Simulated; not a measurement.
# CH5NOSi: a spread of methods and bases, part 2 of 2

Gaussian basis; the settings change from run to run. The steps go on from the part before.

## Step 9: B2GP-PLYP/def2-TZVPP

Options: atoms shaken by 0.08 Å.

The input, in.yaml:

```yaml
crystal:
  periodic: [false, false, false]
  atoms:
    - {symbol: N, position_ang: [-1.128531, 0.468968, -0.811661]}
    - {symbol: Si, position_ang: [0.401183, -0.201073, -0.454938]}
    - {symbol: C, position_ang: [0.447598, -0.417717, 1.241704]}
    - {symbol: O, position_ang: [-0.512935, -0.085397, 2.036736]}
    - {symbol: H, position_ang: [-1.409942, 0.819012, -1.902921]}
    - {symbol: H, position_ang: [-1.622281, 0.939604, 0.002346]}
    - {symbol: H, position_ang: [1.693325, 0.707809, -0.933576]}
    - {symbol: H, position_ang: [0.811586, -1.403258, -1.249797]}
    - {symbol: H, position_ang: [1.352433, -0.883703, 1.789509]}
basis:
  gaussian: {orbitals: def2-TZVPP}
hamiltonian: {xc: {name: B2GP-PLYP}}
output: {forces: true}
```

Launch:

```sh
> dft run in.yaml --threads 2 --pin off --events-out ev --progress --plain --max-ram 4352MiB
```

Log:

```text
Functional definition: B2GP-PLYP
  name "B2GP-PLYP"
  cite "Karton, Tarnopolsky, Lamère, Schatz & Martin, J. Phys. Chem. A 112, 12868 (2008) doi:10.1021/jp801805p"
  cite "Becke, Phys. Rev. A 38, 3098 (1988) doi:10.1103/PhysRevA.38.3098"
  cite "Lee, Yang & Parr, Phys. Rev. B 37, 785 (1988) doi:10.1103/PhysRevB.37.785"
  parameter a = 0.65
  parameter c = 0.36
  exchange = (1 - a)*b88_x + a*exact_x
  correlation = (1 - c)*lyp_c + c*(mp2_os + mp2_ss)
1219 factors; integrals over basis functions are off by at most 1.1e-3 eV
mean field evaluation 1: about -12510.9178 eV, gradient 5.3e1 eV
mean field evaluation 2: about -12511.0698 eV, gradient 5.3e1 eV
mean field evaluation 4: about -12516.4461 eV, gradient 8.9e0 eV
mean field evaluation 8: about -12516.6217 eV, gradient 6.7e-1 eV
mean field evaluation 16: about -12516.6235 eV, gradient 6.2e-4 eV
mean field -12516.62345089 eV, -459.9774277480 hartree, gradient 8.1e-6 eV, S^2 0.000000; 0 other end points of the search recorded, 0 dependent functions left out
8 core orbitals not correlated: weight in the atoms' cores, before any rotation towards them, 1.000 or more for the frozen orbitals, at most 0.000 for the correlated occupied ones
reference -12516.62357023 eV, -459.9774321337 hartree; 12, 12 occupied and 185, 185 virtual orbitals, 1219 factors
second order -23.44279173 eV of doubles, -0.00000000 eV of singles
the calculation of the forces begins
Total energy: -12525.06297525 eV, -460.2875745478 hartree
Atom 0 at    -1.128531     0.468968    -0.811661 Å, force    -1.632984     1.678746    -2.713269 eV/Å
Atom 1 at     0.401183    -0.201073    -0.454938 Å, force     1.517293     1.948878    -6.177900 eV/Å
Atom 2 at     0.447598    -0.417717     1.241704 Å, force    -1.411103    -0.523066     8.436599 eV/Å
Atom 3 at    -0.512935    -0.085397     2.036736 Å, force     2.781409    -0.815851    -2.782450 eV/Å
Atom 4 at    -1.409942     0.819012    -1.902921 Å, force     1.006465    -1.219792     4.769494 eV/Å
Atom 5 at    -1.622281     0.939604     0.002346 Å, force     0.758282    -0.761970    -1.993429 eV/Å
Atom 6 at     1.693325     0.707809    -0.933576 Å, force    -1.521965    -0.840887     0.949779 eV/Å
Atom 7 at     0.811586    -1.403258    -1.249797 Å, force    -0.535608    -0.029934     0.443121 eV/Å
Atom 8 at     1.352433    -0.883703     1.789509 Å, force    -0.961789     0.563876    -0.931945 eV/Å
Dipole moment:     0.073444     0.028566    -0.330365 e Å
```

Run time: 15 s. Hardware: 2 threads of Arm Neoverse V1, shared host; peak memory 0.62 GiB.

Largest force 8.570 eV/Å, dipole 1.63 D.

## Step 10: SVWN5/def2-SVPD

The input, in.yaml:

```yaml
crystal:
  periodic: [false, false, false]
  atoms:
    - {symbol: N, position_ang: [-1.082488, 0.476988, -0.849683]}
    - {symbol: Si, position_ang: [0.470618, -0.141654, -0.548348]}
    - {symbol: C, position_ang: [0.477465, -0.400120, 1.356885]}
    - {symbol: O, position_ang: [-0.460869, -0.045196, 2.028993]}
    - {symbol: H, position_ang: [-1.392454, 0.887273, -1.711421]}
    - {symbol: H, position_ang: [-1.640875, 0.741146, -0.052833]}
    - {symbol: H, position_ang: [1.613907, 0.756672, -0.887681]}
    - {symbol: H, position_ang: [0.748346, -1.446931, -1.210583]}
    - {symbol: H, position_ang: [1.354750, -0.874477, 1.857472]}
basis:
  gaussian: {orbitals: def2-SVPD}
hamiltonian: {xc: {name: SVWN5}}
output: {forces: true}
```

The command is unchanged.

Log:

```text
Functional definition: SVWN5
  name "SVWN5"
  cite "Dirac, Proc. Camb. Phil. Soc. 26, 376 (1930) doi:10.1017/S0305004100016108"
  cite "Slater, Phys. Rev. 81, 385 (1951) doi:10.1103/PhysRev.81.385"
  cite "Vosko, Wilk & Nusair, Can. J. Phys. 58, 1200 (1980) doi:10.1139/p80-159"
  exchange = slater_x
  correlation = vwn5_c
1077 factors; their error is unknown
mean field evaluation 1: about -12447.6892 eV, gradient 7.5e1 eV
mean field evaluation 2: about -12394.4823 eV, gradient 1.6e2 eV
mean field evaluation 4: about -12458.0331 eV, gradient 2.2e1 eV
mean field evaluation 8: about -12458.9181 eV, gradient 9.8e-2 eV
mean field evaluation 16: about -12458.8715 eV, gradient 6.6e-5 eV
mean field -12458.87146773 eV, -457.8550815127 hartree, gradient 6.6e-5 eV, S^2 0.000000; 0 other end points of the search recorded, 0 dependent functions left out
the calculation of the forces begins
reference -12458.87151098 eV, -457.8550831023 hartree; 20, 20 occupied and 107, 107 virtual orbitals, 1077 factors
Total energy: -12458.87151098 eV, -457.8550831023 hartree
Atom 0 at    -1.082488     0.476988    -0.849683 Å, force     0.236936    -0.199417    -0.027850 eV/Å
Atom 1 at     0.470618    -0.141654    -0.548348 Å, force     0.122274    -0.115638     0.253096 eV/Å
Atom 2 at     0.477465    -0.400120     1.356885 Å, force     0.008231     0.066285    -0.550323 eV/Å
Atom 3 at    -0.460869    -0.045196     2.028993 Å, force    -0.518942     0.208708     0.232652 eV/Å
Atom 4 at    -1.392454     0.887273    -1.711421 Å, force    -0.235184     0.239795    -0.609715 eV/Å
Atom 5 at    -1.640875     0.741146    -0.052833 Å, force    -0.416462     0.148333     0.660392 eV/Å
Atom 6 at     1.613907     0.756672    -0.887681 Å, force     0.262281     0.201123    -0.057483 eV/Å
Atom 7 at     0.748346    -1.446931    -1.210583 Å, force     0.070971    -0.302103    -0.135436 eV/Å
Atom 8 at     1.354750    -0.874477     1.857472 Å, force     0.469894    -0.247086     0.234667 eV/Å
Dipole moment:     0.142607     0.052895    -0.330046 e Å
```

Wall time 1.2 s (2 threads of Arm Neoverse V1, shared host).

Largest force 0.795 eV/Å, dipole 1.75 D.

## Step 11: The runs in one table

| level | charge | multiplicity | geometry | functions | energy (eV) | time |
| --- | --- | --- | --- | --- | --- | --- |
| wB97M-V/cc-pVTZ | 0 | 1 | shaken | 194 | -12547.210 | 19 s |
| PBE/aug-cc-pVDZ | -1 | 2 | relaxed | 141 | -12524.122 | 21 s |
| RPBE/6-31G* | 0 | 1 | shaken | 74 | -12545.702 | 1.2 s |
| BLYP/6-31G* | 0 | 1 | scaled | 74 | -12528.409 | 0.6 s |
| wPBEh/def2-SVPD | 0 | 1 | relaxed | 127 | -12519.676 | 2.1 s |
| LC-wPBE/cc-pVTZ-DK | 0 | 1 | shaken | 194 | -12542.182 | 19 s |
| B3LYP5/ANO-RCC-VTZP | 0 | 1 | relaxed | 194 | -12551.482 | 4.2 s |
| B2GP-PLYP/def2-TZVPP | 0 | 1 | shaken | 205 | -12525.063 | 15 s |
| SVWN5/def2-SVPD | 0 | 1 | relaxed | 127 | -12458.872 | 1.2 s |

## Step 12: What came out

What follows sums up all 2 parts.

```
                                         quantity                  value
                                             runs                      9
                                         quickest     BLYP/6-31G*, 0.6 s
                                          slowest  PBE/aug-cc-pVDZ, 21 s
spread of total energies, same state and geometry                92.6 eV
```

PBE/aug-cc-pVDZ took 34 times as long as BLYP/6-31G*. The jobs differ in tasks and options as well as level. Total energies at one charge and spin differ by 93 eV between levels, so only differences within one level mean anything. Some of these runs are scalar-relativistic and others not, which shifts the totals of all-electron atoms past neon by eV; core potentials, where a basis has them, take the core out of the total altogether. At the PBE0-D4/def2-TZVP geometry and in the same state, runs without warnings or point charges leave forces up to 0.79 eV/Å (SVWN5/def2-SVPD), against 14.9 eV/Å where the atoms were moved.
